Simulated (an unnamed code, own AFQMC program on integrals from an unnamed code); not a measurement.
# The arsenic atom (quartet): AFQMC on the coupled-cluster ladder, def2-SVP

How near does AFQMC come to the top of the ladder for the arsenic atom (quartet)?

Computed with the unnamed code, Gaussian basis, and an in-house AFQMC program on its integrals; all values are calculated. Level: def2-SVP, frozen cores.

To be run: Full CI; PBE (unrestricted); r2SCAN (unrestricted); PBE0 (unrestricted); B3LYP (unrestricted); CCSD(T) on UHF; wB97M-V (unrestricted); B2PLYP (unrestricted); Full CI; Full CI (sextet); CCSDT(Q) on UHF; CCSDTQ on UHF; Phaseless AFQMC, CISD trial on UHF; Phaseless AFQMC, single-determinant trial on UHF; Free-projection AFQMC, CISD trial on UHF.

## Step 1: The atom

A free atom, in its lowest state of this spin that the program finds. No spin-orbit coupling is included. The filled d shell of As may be among the frozen orbitals whatever the setting's name suggests; the logs give the count.

1 atom, charge 0, spin multiplicity 4.

## Step 2: Full CI

File in.yaml:

```yaml
crystal:
  periodic: [false, false, false]
  atoms:
    - {symbol: As, position_ang: [0.000000, 0.000000, 0.000000]}
basis:
  gaussian: {orbitals: def2-SVP}
magnetization: {spin_polarized: false, initial_magnetization: 3}
correlation: {method: fci, electrons: outside_noble_gas}
```

The run is started by

```console
> dft run in.yaml --threads 1 --pin off --events-out ev --progress --plain --max-ram 24576MiB --backend cuda --devices 0, --max-vram 18GiB
```

What it wrote:

```text
Functional definition: HF
  name "HF"
  cite "Fock, Z. Phys. 61, 126 (1930) doi:10.1007/BF01340294"
  parent pbe
  exchange = exact_x
  correlation = 0
288 factors; integrals over basis functions are off by at most 4.7e-8 eV
mean field evaluation 1: about -60787.7767 eV, gradient 3.8e0 eV
mean field evaluation 2: about -60787.7767 eV, gradient 3.8e0 eV
mean field evaluation 4: about -60787.9530 eV, gradient 5.8e-1 eV
mean field evaluation 8: about -60787.9542 eV, gradient 3.0e-5 eV
mean field -60787.95418570 eV, -2233.9161127691 hartree, gradient 9.3e-6 eV, S^2 3.750000; 0 other end points of the search recorded, 0 dependent functions left out
mean field evaluation 16: about -60787.9750 eV, gradient 3.7e-1 eV
14 core orbitals not correlated: weight in the atoms' cores, before any rotation towards them, 1.000 or more for the frozen orbitals, at most 0.000 for the correlated occupied ones
reference -60787.95418570 eV, -2233.9161127691 hartree; 4, 1 occupied and 14, 17 virtual orbitals, 288 factors
state -60789.92897467 eV, -2233.9886849252 hartree
Total energy: -60789.92897467 eV, -2233.9886849252 hartree
```

Run time: 2.2 s. Hardware: 1 × NVIDIA H100 80GB HBM3 with 1 thread of AMD EPYC 7R13 (Zen 3), shared host; peak host memory 1.5 GiB.

From the report: 7,080 determinants, symmetry Au.

## Step 3: PBE (unrestricted)

File in.yaml:

```yaml
crystal:
  periodic: [false, false, false]
  atoms:
    - {symbol: As, position_ang: [0.000000, 0.000000, 0.000000]}
basis:
  gaussian: {orbitals: def2-SVP}
magnetization: {spin_polarized: true, initial_magnetization: 3}
hamiltonian: {xc: {name: PBE}}
output: {orbitals: {seedname: orbitals}}
```

The run is started by

```console
> dft run in.yaml --threads 1 --pin off --events-out ev --progress --plain --max-ram 8192MiB --backend cpu
```

What it wrote:

```text
Functional definition: PBE
  name "PBE"
  cite "Perdew, Burke & Ernzerhof, Phys. Rev. Lett. 77, 3865 (1996) doi:10.1103/PhysRevLett.77.3865"
  parent pbe
  parameter kappa = 0.804
  parameter beta = 0.06672455060314922
  exchange = pbe_x(kappa = kappa, mu = beta*pi^2/3)
  correlation = pbe_c(beta = beta)
301 factors; their error is unknown
mean field evaluation 1: about -60822.7132 eV, gradient 6.1e0 eV
mean field evaluation 2: about -60822.7601 eV, gradient 4.6e0 eV
mean field evaluation 4: about -60822.7891 eV, gradient 2.0e-2 eV
mean field evaluation 8: about -60822.7515 eV, gradient 1.5e-5 eV
mean field -60822.75151959 eV, -2235.1948912032 hartree, gradient 1.5e-5 eV, S^2 3.750306; 0 other end points of the search recorded, 0 dependent functions left out
reference -60822.75153885 eV, -2235.1948919111 hartree; 18, 15 occupied and 14, 17 virtual orbitals, 301 factors
Total energy: -60822.75153885 eV, -2235.1948919111 hartree
```

Wall time 0.34 s (1 thread of AMD EPYC 7R13 (Zen 3), shared host); peak memory 1.5 GiB.

From the report: ⟨S²⟩ of the determinant 3.750 (pure quartet: 3.75).

## Step 4: r2SCAN (unrestricted)

Edit in.yaml of step 3 so:

```diff
@@ -7,3 +7,2 @@
 magnetization: {spin_polarized: true, initial_magnetization: 3}
-hamiltonian: {xc: {name: PBE}}
-output: {orbitals: {seedname: orbitals}}
+hamiltonian: {xc: {name: r2SCAN}}
```

The command is unchanged.

What it wrote:

```text
Functional definition: r2SCAN
  name "r2SCAN"
  cite "Furness, Kaplan, Ning, Perdew & Sun, J. Phys. Chem. Lett. 11, 8208 (2020) doi:10.1021/acs.jpclett.0c02405"
  cite "Furness, Kaplan, Ning, Perdew & Sun, J. Phys. Chem. Lett. 11, 9248 (2020) doi:10.1021/acs.jpclett.0c03077"
  parent r2scan
  parameter k0 = 0.174
  parameter k1 = 0.065
  parameter a1 = 4.9479
  exchange = r2scan_x(k0 = k0, k1 = k1, a1 = a1)
  correlation = r2scan_c
301 factors; their error is unknown
mean field evaluation 1: about -60831.8722 eV, gradient 3.9e0 eV
mean field evaluation 2: about -60831.9166 eV, gradient 2.2e0 eV
mean field evaluation 4: about -60831.9241 eV, gradient 9.3e-2 eV
mean field evaluation 8: about -60831.8865 eV, gradient 8.4e-5 eV
mean field -60831.88652058 eV, -2235.5305962979 hartree, gradient 8.3e-5 eV, S^2 3.750580; 0 other end points of the search recorded, 0 dependent functions left out
reference -60831.88652719 eV, -2235.5305965405 hartree; 18, 15 occupied and 14, 17 virtual orbitals, 301 factors
Total energy: -60831.88652719 eV, -2235.5305965405 hartree
```

Wall time 0.73 s (1 thread of AMD EPYC 7R13 (Zen 3), shared host); peak memory 1.5 GiB.

From the report: ⟨S²⟩ of the determinant 3.751 (pure quartet: 3.75).

## Step 5: PBE0 (unrestricted)

Edit in.yaml of step 4 so:

```diff
@@ -7,2 +7,3 @@
 magnetization: {spin_polarized: true, initial_magnetization: 3}
-hamiltonian: {xc: {name: r2SCAN}}
+hamiltonian: {xc: {name: PBE0}}
+output: {orbitals: {seedname: orbitals}}
```

The command is unchanged.

What it wrote:

```text
Functional definition: PBE0
  name "PBE0"
  cite "Adamo & Barone, J. Chem. Phys. 110, 6158 (1999) doi:10.1063/1.478522"
  cite "Perdew, Burke & Ernzerhof, Phys. Rev. Lett. 77, 3865 (1996) doi:10.1103/PhysRevLett.77.3865"
  parent pbe
  parameter a = 0.25
  parameter kappa = 0.804
  parameter beta = 0.06672455060314922
  exchange = (1 - a)*pbe_x(kappa = kappa, mu = beta*pi^2/3) + a*exact_x
  correlation = pbe_c(beta = beta)
218 factors; integrals over basis functions are off by at most 2.6e-4 eV
mean field evaluation 1: about -60824.6110 eV, gradient 3.0e0 eV
mean field evaluation 2: about -60824.6358 eV, gradient 1.5e0 eV
mean field evaluation 4: about -60824.6399 eV, gradient 4.8e-2 eV
mean field evaluation 8: about -60824.6399 eV, gradient 4.9e-5 eV
mean field -60824.63990659 eV, -2235.2642881453 hartree, gradient 4.9e-5 eV, S^2 3.750382; 0 other end points of the search recorded, 0 dependent functions left out
reference -60824.63992089 eV, -2235.2642886710 hartree; 18, 15 occupied and 14, 17 virtual orbitals, 218 factors
Total energy: -60824.63992089 eV, -2235.2642886710 hartree
```

Wall time 0.34 s (1 thread of AMD EPYC 7R13 (Zen 3), shared host); peak memory 1.5 GiB.

From the report: ⟨S²⟩ of the determinant 3.750 (pure quartet: 3.75).

## Step 6: B3LYP (unrestricted)

Edit in.yaml of step 5 so:

```diff
@@ -7,3 +7,2 @@
 magnetization: {spin_polarized: true, initial_magnetization: 3}
-hamiltonian: {xc: {name: PBE0}}
-output: {orbitals: {seedname: orbitals}}
+hamiltonian: {xc: {name: B3LYP}}
```

The command is unchanged.

What it wrote (excerpt; [...] marks lines left out):

```text
Functional definition: B3LYP
  name "B3LYP"
  cite "Stephens, Devlin, Chabalowski & Frisch, J. Phys. Chem. 98, 11623 (1994) doi:10.1021/j100096a001"
  cite "Becke, Phys. Rev. A 38, 3098 (1988) doi:10.1103/PhysRevA.38.3098"
  cite "Lee, Yang & Parr, Phys. Rev. B 37, 785 (1988) doi:10.1103/PhysRevB.37.785"
  cite "Vosko, Wilk & Nusair, Can. J. Phys. 58, 1200 (1980) doi:10.1139/p80-159"
[...]
218 factors; integrals over basis functions are off by at most 2.6e-4 eV
[...]
mean field -60833.03222739 eV, -2235.5727002462 hartree, gradient 3.0e-5 eV, S^2 3.750270; 0 other end points of the search recorded, 0 dependent functions left out
reference -60833.03235514 eV, -2235.5727049410 hartree; 18, 15 occupied and 14, 17 virtual orbitals, 218 factors
Total energy: -60833.03235514 eV, -2235.5727049410 hartree
```

Wall time 0.37 s (1 thread of AMD EPYC 7R13 (Zen 3), shared host); peak memory 1.5 GiB.

From the report: ⟨S²⟩ of the determinant 3.750 (pure quartet: 3.75).

## Step 7: CCSD(T) on UHF

Edit in.yaml of step 6 so:

```diff
@@ -7,2 +7,2 @@
 magnetization: {spin_polarized: true, initial_magnetization: 3}
-hamiltonian: {xc: {name: B3LYP}}
+correlation: {method: ccsd_t, electrons: outside_noble_gas, hamiltonian_folder: ham}
```

The run is started by

```console
> dft run in.yaml --threads 1 --pin off --events-out ev --progress --plain --max-ram 24576MiB --backend cuda --devices 0, --max-vram 18GiB
```

What it wrote (excerpt; [...] marks lines left out):

```text
Functional definition: HF
  name "HF"
  cite "Fock, Z. Phys. 61, 126 (1930) doi:10.1007/BF01340294"
  parent pbe
[...]
218 factors; integrals over basis functions are off by at most 2.6e-4 eV
[...]
mean field -60787.97621887 eV, -2233.9169224731 hartree, gradient 9.9e-7 eV, S^2 3.750759; 0 other end points of the search recorded, 0 dependent functions left out
14 core orbitals not correlated: weight in the atoms' cores, before any rotation towards them, 1.000 or more for the frozen orbitals, at most 0.000 for the correlated occupied ones
reference -60787.97621887 eV, -2233.9169224731 hartree; 4, 1 occupied and 14, 17 virtual orbitals, 218 factors
second order -1.53361509 eV of doubles, -0.00000000 eV of singles
cycle   1  -1.84769217 eV  change   -3.1e-1 eV  update   4.0e-2
[...]
cycle   8  -1.93686403 eV  change   -3.7e-6 eV  update   3.6e-7
perturbative correction -0.02601880 eV, -0.0009561734 hartree
Total energy: -60789.93910170 eV, -2233.9890570867 hartree
```

It took 2.4 s on 1 × NVIDIA H100 80GB HBM3 with 1 thread of AMD EPYC 7R13 (Zen 3), shared host; peak host memory 1.5 GiB.

From the report: ⟨S²⟩ of the determinant 3.751 (pure quartet: 3.75); correlation -1.9629 eV; T1 0.003; largest double amplitude 0.06.

This run also writes the integrals to the folder ham.

## Step 8: wB97M-V (unrestricted)

File in.yaml:

```yaml
crystal:
  periodic: [false, false, false]
  atoms:
    - {symbol: As, position_ang: [0.000000, 0.000000, 0.000000]}
basis:
  gaussian: {orbitals: def2-SVP}
magnetization: {spin_polarized: true, initial_magnetization: 3}
hamiltonian: {xc: {name: wB97M-V}}
output: {orbitals: {seedname: orbitals}}
```

The run is started by

```console
> dft run in.yaml --threads 1 --pin off --events-out ev --progress --plain --max-ram 8192MiB --backend cpu
```

What it wrote (excerpt; [...] marks lines left out):

```text
Functional definition: wB97M-V
  name "wB97M-V"
  cite "Mardirossian & Head-Gordon, J. Chem. Phys. 144, 214110 (2016) doi:10.1063/1.4952647"
  cite "Becke, J. Chem. Phys. 107, 8554 (1997) doi:10.1063/1.475007"
  cite "Vydrov & Van Voorhis, J. Chem. Phys. 133, 244103 (2010) doi:10.1063/1.3521275"
  # Of w^i u^j: cxij and so on, Table III.
[...]
  gx(w, u) = 1 - cx + cx01*u + cx10*w
  gss(w, u) = css00 + css04*u^4 + css10*w + css20*w^2 + css43*w^4*u^3
  gos(w, u) = cos00 + cos10*w + (cos20 + cos21*u)*w^2 + (cos60 + cos61*u)*w^6
[...]
      + integral(e_c_pw_mod_opposite_spin*gos(b97_w_opposite, b97_u_opposite)) + vv10(b, c)
218 factors; integrals over basis functions are off by at most 2.6e-4 eV
51 factors; integrals over basis functions are off by at most 2.4e-5 eV
[...]
mean field -60828.69721898 eV, -2235.4133916256 hartree, gradient 1.6e-5 eV, S^2 3.750392; 0 other end points of the search recorded, 0 dependent functions left out
reference -60828.69723933 eV, -2235.4133923735 hartree; 18, 15 occupied and 14, 17 virtual orbitals, 218 factors
Total energy: -60828.69723933 eV, -2235.4133923735 hartree
```

Wall time 1.2 s (1 thread of AMD EPYC 7R13 (Zen 3), shared host); peak memory 1.5 GiB.

From the report: ⟨S²⟩ of the determinant 3.750 (pure quartet: 3.75).

## Step 9: B2PLYP (unrestricted)

Edit in.yaml of step 8 so:

```diff
@@ -7,3 +7,3 @@
 magnetization: {spin_polarized: true, initial_magnetization: 3}
-hamiltonian: {xc: {name: wB97M-V}}
-output: {orbitals: {seedname: orbitals}}
+hamiltonian: {xc: {name: B2PLYP}}
+correlation: {electrons: outside_noble_gas}
```

Launched as before.

What it wrote (excerpt; [...] marks lines left out):

```text
Functional definition: B2PLYP
  name "B2PLYP"
  cite "Grimme, J. Chem. Phys. 124, 034108 (2006) doi:10.1063/1.2148954"
  cite "Becke, Phys. Rev. A 38, 3098 (1988) doi:10.1103/PhysRevA.38.3098"
  cite "Lee, Yang & Parr, Phys. Rev. B 37, 785 (1988) doi:10.1103/PhysRevB.37.785"
[...]
218 factors; integrals over basis functions are off by at most 2.6e-4 eV
[...]
mean field -60820.18781317 eV, -2235.1006767300 hartree, gradient 6.6e-7 eV, S^2 3.750399; 0 other end points of the search recorded, 0 dependent functions left out
14 core orbitals not correlated: weight in the atoms' cores, before any rotation towards them, 1.000 or more for the frozen orbitals, at most 0.000 for the correlated occupied ones
reference -60820.18789337 eV, -2235.1006796772 hartree; 4, 1 occupied and 14, 17 virtual orbitals, 218 factors
second order -1.88972117 eV of doubles, -0.00000000 eV of singles
Total energy: -60820.69811808 eV, -2235.1194300896 hartree
```

Run time: 0.4 s. Hardware: 1 thread of AMD EPYC 7R13 (Zen 3), shared host; peak memory 1.5 GiB.

From the report: ⟨S²⟩ of the determinant 3.750 (pure quartet: 3.75).

## Step 10: Full CI

File in.yaml:

```yaml
hamiltonian:
  integrals:
    folder: ../ham
correlation: {method: fci}
```

The run is started by

```console
> dft run in.yaml --threads 1 --pin off --events-out ev --progress --plain --max-ram 24576MiB --backend cuda --devices 0, --max-vram 18GiB
```

What it wrote:

```text
Functional definition: HF
  name "HF"
  cite "Fock, Z. Phys. 61, 126 (1930) doi:10.1007/BF01340294"
  parent pbe
  exchange = exact_x
  correlation = 0
reference -60787.97621887 eV, -2233.9169224731 hartree; 4, 1 occupied and 14, 17 virtual orbitals, 218 factors
state -60789.94715078 eV, -2233.9893528852 hartree
Total energy: -60789.94715078 eV, -2233.9893528852 hartree
```

It took 3.1 s on 1 × NVIDIA H100 80GB HBM3 with 1 thread of AMD EPYC 7R13 (Zen 3), shared host; peak host memory 1.5 GiB.

From the report: 7,080 determinants.

## Step 11: Full CI (sextet)

File in.yaml:

```yaml
crystal:
  periodic: [false, false, false]
  atoms:
    - {symbol: As, position_ang: [0.000000, 0.000000, 0.000000]}
basis:
  gaussian: {orbitals: def2-SVP}
magnetization: {spin_polarized: false, initial_magnetization: 5}
correlation: {method: fci, electrons: outside_noble_gas}
```

The command is unchanged.

What it wrote (excerpt; [...] marks lines left out):

```text
Functional definition: HF
  name "HF"
  cite "Fock, Z. Phys. 61, 126 (1930) doi:10.1007/BF01340294"
  parent pbe
[...]
288 factors; integrals over basis functions are off by at most 4.7e-8 eV
[...]
a density is far from that of the atoms, so the factors are made again for it
290 factors; integrals over basis functions are off by at most 4.7e-8 eV
[...]
mean field -60773.58781187 eV, -2233.3881582688 hartree, gradient 3.4e-6 eV, S^2 8.750000; 1 other end points of the search recorded, 0 dependent functions left out
[...]
14 core orbitals not correlated: weight in the atoms' cores, before any rotation towards them, 1.000 or more for the frozen orbitals, at most 0.000 for the correlated occupied ones
reference -60773.58781187 eV, -2233.3881582688 hartree; 5, 0 occupied and 13, 18 virtual orbitals, 290 factors
state -60774.48783499 eV, -2233.4212335083 hartree
Total energy: -60774.48783499 eV, -2233.4212335083 hartree
```

Wall time 3.4 s (1 × NVIDIA H100 80GB HBM3 with 1 thread of AMD EPYC 7R13 (Zen 3), shared host); peak host memory 1.5 GiB.

From the report: 1,104 determinants, symmetry Au.

## Step 12: CCSDT(Q) on UHF

File in.yaml:

```yaml
crystal:
  periodic: [false, false, false]
  atoms:
    - {symbol: As, position_ang: [0.000000, 0.000000, 0.000000]}
basis:
  gaussian: {orbitals: def2-SVP}
magnetization: {spin_polarized: true, initial_magnetization: 3}
correlation: {method: ccsdt_q, electrons: outside_noble_gas}
```

Same command.

What it wrote (excerpt; [...] marks lines left out):

```text
Functional definition: HF
  name "HF"
  cite "Fock, Z. Phys. 61, 126 (1930) doi:10.1007/BF01340294"
  parent pbe
[...]
288 factors; integrals over basis functions are off by at most 4.7e-8 eV
[...]
mean field -60787.97622888 eV, -2233.9169228411 hartree, gradient 2.2e-6 eV, S^2 3.750759; 0 other end points of the search recorded, 0 dependent functions left out
14 core orbitals not correlated: weight in the atoms' cores, before any rotation towards them, 1.000 or more for the frozen orbitals, at most 0.000 for the correlated occupied ones
reference -60787.97622888 eV, -2233.9169228411 hartree; 4, 1 occupied and 14, 17 virtual orbitals, 288 factors
second order -1.53359913 eV of doubles, -0.00000000 eV of singles
cycle   1  -1.84766348 eV  change   -3.1e-1 eV  update   4.2e-2
[...]
cycle   8  -1.96883628 eV  change    3.7e-7 eV  update   4.0e-7
perturbative correction -0.00156100 eV, -0.0000573656 hartree
Total energy: -60789.94662616 eV, -2233.9893336055 hartree
```

It took 2.9 s on 1 × NVIDIA H100 80GB HBM3 with 1 thread of AMD EPYC 7R13 (Zen 3), shared host; peak host memory 1.5 GiB.

From the report: ⟨S²⟩ of the determinant 3.751 (pure quartet: 3.75); correlation -1.9704 eV; T1 0.003; largest double amplitude 0.06.

## Step 13: CCSDTQ on UHF

Edit in.yaml of step 12 so:

```diff
@@ -7,2 +7,2 @@
 magnetization: {spin_polarized: true, initial_magnetization: 3}
-correlation: {method: ccsdt_q, electrons: outside_noble_gas}
+correlation: {method: ccsdtq, electrons: outside_noble_gas}
```

Same command.

What it wrote (excerpt; [...] marks lines left out):

```text
Functional definition: HF
  name "HF"
  cite "Fock, Z. Phys. 61, 126 (1930) doi:10.1007/BF01340294"
  parent pbe
[...]
288 factors; integrals over basis functions are off by at most 4.7e-8 eV
[...]
mean field -60787.97622888 eV, -2233.9169228411 hartree, gradient 2.2e-6 eV, S^2 3.750759; 0 other end points of the search recorded, 0 dependent functions left out
14 core orbitals not correlated: weight in the atoms' cores, before any rotation towards them, 1.000 or more for the frozen orbitals, at most 0.000 for the correlated occupied ones
reference -60787.97622888 eV, -2233.9169228411 hartree; 4, 1 occupied and 14, 17 virtual orbitals, 288 factors
second order -1.53359913 eV of doubles, -0.00000000 eV of singles
cycle   1  -1.84766348 eV  change   -3.1e-1 eV  update   4.2e-2
[...]
cycle   9  -1.97087439 eV  change   -2.8e-7 eV  update   1.2e-7
Total energy: -60789.94710327 eV, -2233.9893511390 hartree
```

Run time: 5.5 s. Hardware: 1 × NVIDIA H100 80GB HBM3 with 1 thread of AMD EPYC 7R13 (Zen 3), shared host; peak host memory 1.5 GiB.

From the report: ⟨S²⟩ of the determinant 3.751 (pure quartet: 3.75); correlation -1.9709 eV; T1 0.003; largest double amplitude 0.06.

(Continued in part 2 of 2.)
